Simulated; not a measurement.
Crystal: ZrB.

```xyz
2
Lattice="0.0000 2.3250 2.3250 2.3250 0.0000 2.3250 2.3250 2.3250 0.0000" Properties=species:S:1:pos:R:3 pbc="T T T"
Zr    0.0000    0.0000    0.0000
B     2.3250    2.3250    2.3250
```

Base run:

| Property | Result |
| --- | --- |
| Program | unnamed code |
| Functional | r2SCAN |
| Potentials or basis | built-in PAW |
| Cutoff | 500 eV (not typed: the program's choice for these potentials) |
| k mesh | 10 × 10 × 10 |
| Occupations | fermi-dirac, width 0.05 eV |
| Spin | no spin polarisation |

Its results: band gap on the k mesh none (metal or under the smearing width); pressure 36.5 GPa.

Problem. The run is repeated on the same cell with these changes: functional from r2SCAN to PBE; cutoff from 500 eV (not typed: the program's choice for these potentials) to 420 eV (not typed: the program's choice for these potentials). What comes out?

Solution. Band gap on the k mesh none (metal or under the smearing width); pressure 34.6 GPa.

Caveats: the pressure on the cell as given is tens of GPa; the PAW data sets come from PBE, with cores solved anew for the run's functional, which leaves a small shift of forces and pressure (some runs).

Wall times with 2 atoms in the input: PBE band structure, 1.1 s; r2SCAN band structure, 1.9 s. They ran on 2 threads of Intel Xeon Platinum 8488C (Sapphire Rapids). The times give a sense of scale, and aren't a controlled comparison. The hosts were shared, and the program was a development build.
